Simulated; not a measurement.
# TaN: a sublattice displacement scan, part 2 of 2

Aim: for TaN, map the energy as every N atom is pushed off its site.

DFT PBEsol, scalar-relativistic, plane waves, PAW. Earlier steps stand in the parts before.

## (6) x = -0.150 Å

File input.yaml:

```yaml
crystal:
  lattice:
    - [5.2050894145, 0.0, 0.0]
    - [-2.6025447072, 4.5077396619, 0.0]
    - [0.0, 0.0, 2.9035873904]
  atoms:
    - { symbol: Ta, position: [0.0, 0.0, 0.0] }
    - { symbol: Ta, position: [0.3333333333, 0.6666666667, 0.5] }
    - { symbol: Ta, position: [0.6666666667, 0.3333333333, 0.5] }
    - { symbol: "N", position: [0.5119653508, 0.0239307017, 0.0358960525] }
    - { symbol: "N", position: [0.5119653508, 0.5239307017, 0.0358960525] }
    - { symbol: "N", position: [0.0119653508, 0.5239307017, 0.0358960525] }
basis:
  ecutwfc: 420
kpoints:
  mp_grid: { grid: [12, 12, 16] }
hamiltonian:
  xc: pbesol
scf:
  occupations: { method: gaussian, width: 0.15 }
output:
  forces: true
  stress: true
  eigenvalues: true
```

On the command line:

```bash
$ dft run input.yaml --threads 1 --pin off --max-ram 2560MiB --backend cpu --events-out ev --progress --plain --runs-dir out
```

Log:

```text
Warning: RAYON_NUM_THREADS=1 ignored (pool sized by the plan → 1); use --threads N
Engine: dft, aarch64-unknown-linux-gnu
Pseudopotentials: kind: paw
Pseudopotential: Ta, paw, valence charge 13, recommended cutoff 420 eV (normal), Ta.paw
Pseudopotential: N, paw, valence charge 5, recommended cutoff 420 eV (normal), N.paw
Functional definition: PBEsol
  exchange = pbesol_x
  correlation = pbesol_c
Crystal: 6 atoms, lattice volume = 68.127 Å³
Basis set: ecut = 420 eV, 1287 PW (Γ), exchange–correlation on 72×72×40 points (8 copies of the dense FFT grid, shifted against one another)
Bands: 33, of which v1, the nominal top of the filled ones, is band 27 counted from 1 (26 counted from 0)
Symmetry: 2 space group operations
Space group: Cm (ITA 8), of the structure as read, at distance tolerance 4.1e-5 Å
k-points: 632 of 2304 (time reversal used)
Non-local potential: Ta, projectors of the file, l = 0: 3, l = 1: 2, l = 2: 2, l = 3: 1
Non-local potential: N, projectors of the file, l = 0: 2, l = 1: 2, l = 2: 1
PAW form: soft (Blöchl's): semilocal exchange-correlation on the pseudo side does not see the compensation charge
PAW frozen core: Ta, regenerated for the run's functional, and the local potential with it (the file was generated under x = pbe(κ = 0.804, μ = 0.2195149727645171), c = pbe(β = 0.06672455060314922))
PAW frozen core: N, regenerated for the run's functional, and the local potential with it (the file was generated under x = pbe(κ = 0.804, μ = 0.2195149727645171), c = pbe(β = 0.06672455060314922))
PAW one-centre angular grid: Ta, 590 points (default); XC on 64 Gauss nodes
PAW one-centre angular grid: N, 110 points (default); XC on 64 Gauss nodes
Initial density: superposition of atomic densities (neutral atoms: chi_scale 0, normalization atom), corrected by the library's trained network
Initial wavefunctions: pseudopotential atomic-orbital guess
Functional: x = pbesol(κ = 0.804, μ = 0.12345679012345678), c = pbesol(β = 0.046)
SCF iter   1: F=—  HF=-30559.832080 eV  |F-HF|=—  |Δ(HF+E_count)|=         —  Δρ=1.16e-2  dr2=1.02e-1  ethr=1.77e-3  ⟨swp⟩=5.0  Hψ=84207  notcnv=0
preconditioner: auto → Kerker (q_TF=auto, 2.625 Å⁻¹)  [metal: Δε(μ)=0.005 eV  Ē_g=9.235 eV  σ=0.150 eV  W_gap=0.02  n_scr=26 (ndim 8)  ℏωp=24.6 eV  f_vac=0.000  D(μ)=0.82/eV (n_scr^D=6)]
SCF iter   2: F=—  HF=-30559.814769 eV  |F-HF|=—  |Δ(HF+E_count)|=   1.73e-2  Δρ=4.23e-3  dr2=1.04e-2  ethr=1.89e-4  ⟨swp⟩=1.5  Hψ=28358  notcnv=0  defer=1
SCF iter   3: F=—  HF=-30559.812925 eV  |F-HF|=—  |Δ(HF+E_count)|=   1.84e-3  Δρ=1.95e-3  dr2=2.36e-3  ethr=1.93e-5  ⟨swp⟩=2.4  Hψ=25340  notcnv=0  defer=1
SCF iter   4: F=—  HF=-30559.812372 eV  |F-HF|=—  |Δ(HF+E_count)|=   5.54e-4  Δρ=3.69e-4  dr2=8.23e-5  ethr=4.37e-6  ⟨swp⟩=2.2  Hψ=29733  notcnv=0  defer=1
SCF iter   5: F=—  HF=-30559.812384 eV  |F-HF|=—  |Δ(HF+E_count)|=   1.21e-5  Δρ=1.03e-4  dr2=5.33e-6  ethr=1.52e-7  ⟨swp⟩=2.0  Hψ=29628  notcnv=0  defer=1
SCF iter   6: F=—  HF=-30559.812383 eV  |F-HF|=—  |Δ(HF+E_count)|=   8.24e-7  Δρ=1.64e-5  dr2=2.04e-7  ethr=9.86e-9  ⟨swp⟩=2.8  Hψ=35716  notcnv=0  defer=1
SCF iter   7: F=-30559.812383 eV  HF=-30559.812383 eV  |F-HF|=2.67e-9  |Δ(HF+E_count)|=   2.14e-8  Δρ=2.57e-6  dr2=4.71e-9  ethr=1.85e-10  ⟨swp⟩=8.8  Hψ=83055  notcnv=0
SCF 1 converged in 7 iterations: F = -30559.812383 eV  dr2 = 4.71e-9
SCF converged after 7 iterations
Free energy (F): -30559.812383 eV
Harris-Foulkes:  -30559.812383 eV  (|F-HF|=2.67e-9)
Internal energy: -30559.803186 eV  (E = F + TS)
E sigma→0 (E₀):  -30559.807784 eV
Entropy (-TS):   -0.009197 eV (-1.533 meV/atom)
Fermi energy:    19.376306 eV
--- Per-component energies (eV) ---
  E_band       = -226.517688
  E_kinetic    = 1498.862267
  E_local      = -2097.393461  (includes V_loc(G=0)·N_el)
  E_nonlocal   = 189.695246
  E_hartree    = 715.517635
  E_xc         = -832.757801
  E_vxc        = -843.734795  (∫ρ·V_xc dr)
  E_paw        = -25186.424908  (= ΣΔE_a)
  E_vpaw       = -404.983543  (= ΣTr[D̂ρ^β])
  E_aug_tail   = 0.000767  (compensation charges beyond the density's cutoff)
  E_ewald      = -4848.028167
  E_core_change = 0.725236  (= ΣΔE_core)
  E_smearing   = -0.009197  (= −TS)
  E_closure    = 0.000000  (closes the sum)
  Σ components = -30559.812383   (vs F -30559.812383, Δ=0.00e0)
--- Forces (eV/Å), atoms counted from 1 ---
  atom   1  Ta    -0.00000000    -0.55495095     0.74503123
  atom   2  Ta     0.00000000     1.63030148     2.40862051
  atom   3  Ta     0.00000000     2.06958089     2.42222973
  atom   4  N     -0.00000000    -2.57878081    -1.94855791
  atom   5  N      1.32471427    -0.28307697    -1.81366304
  atom   6  N     -1.32471427    -0.28307697    -1.81366304
  max |Σ_I F_I| component: 3.32e-6 eV/Å
--- Stress (GPa, compression-positive) ---
        2.874133      -0.000000       0.000000
       -0.000000       2.681154       3.006407
        0.000000       3.006408       6.757633
  P = ⅓ Tr σ = 4.1043 GPa (41.043 kbar)
--- Band table (eV; the first three rows and the last of 632) ---
  k-point 0: bands = ["-49.7401", "-49.6925", "-49.4471", "-16.6980", "-16.6894", "-16.3038", "-16.3025", "-16.0864", "-15.9948", "-15.9878", "-15.9493", "-15.2118", "1.0226", "4.2033", "4.2551", "9.1598", "12.1318", "12.1477", "13.2354", "13.2570", "13.5750", "16.0786", "16.1066", "16.1357", "16.5107", "17.7003", "18.1585", "18.5449", "20.3381", "20.3407", "20.4638", "21.4223", "21.4238"]
  k-point 1: bands = ["-49.7383", "-49.6907", "-49.4456", "-16.6920", "-16.6832", "-16.2982", "-16.2963", "-16.1247", "-15.9941", "-15.9877", "-15.9844", "-15.2382", "1.1129", "4.1650", "4.2126", "9.3020", "12.1365", "12.1503", "13.1889", "13.2128", "13.5753", "15.8975", "15.9599", "16.1288", "16.5283", "17.7818", "18.2210", "18.6018", "20.2652", "20.3754", "20.6340", "21.5119", "21.5183"]
  k-point 2: bands = ["-49.7329", "-49.6855", "-49.4415", "-16.6747", "-16.6656", "-16.2866", "-16.2782", "-16.2285", "-16.0838", "-15.9921", "-15.9860", "-15.3129", "1.3734", "4.0549", "4.0917", "9.7171", "12.1362", "12.1430", "13.0809", "13.1070", "13.4771", "15.4716", "15.5265", "16.2556", "16.6210", "18.1077", "18.4419", "18.7826", "19.9908", "20.0934", "20.7965", "21.7178", "21.7283"]
  k-point 631: bands = ["-49.6758", "-49.6593", "-49.4088", "-16.9853", "-16.9012", "-16.5776", "-16.3845", "-16.2449", "-16.0600", "-16.0013", "-16.0003", "-15.8516", "2.9992", "3.5664", "3.7312", "10.9872", "11.7540", "11.9176", "12.2076", "12.7057", "12.9954", "13.9413", "15.4143", "15.8043", "16.5343", "17.1638", "17.9708", "21.3599", "21.4017", "21.8085", "22.1346", "22.7850", "23.1298"]
```

It took 99 s on 1 thread of Arm Neoverse V2, shared host.

The SCF converged, but the job hit its time limit in the analysis after it, so its record is incomplete and it isn't used below.

## (7) All points together

```
       point  energy above the reference (meV/cell)  pressure (GPa)  largest force (eV/Å)
x = -0.300 Å                                 1922.9            16.7                  7.74
 x = 0.225 Å                                 1040.7             9.3                  5.26
```

## (8) Outcome

This closing draws on all 2 parts.

| quantity | value |
| --- | --- |
| points finished | 2 |
| costliest of them | 1922.9 meV/cell at x = -0.300 Å |

In words: No fit is made from so few points. The runs treat Ta without spin-orbit coupling.
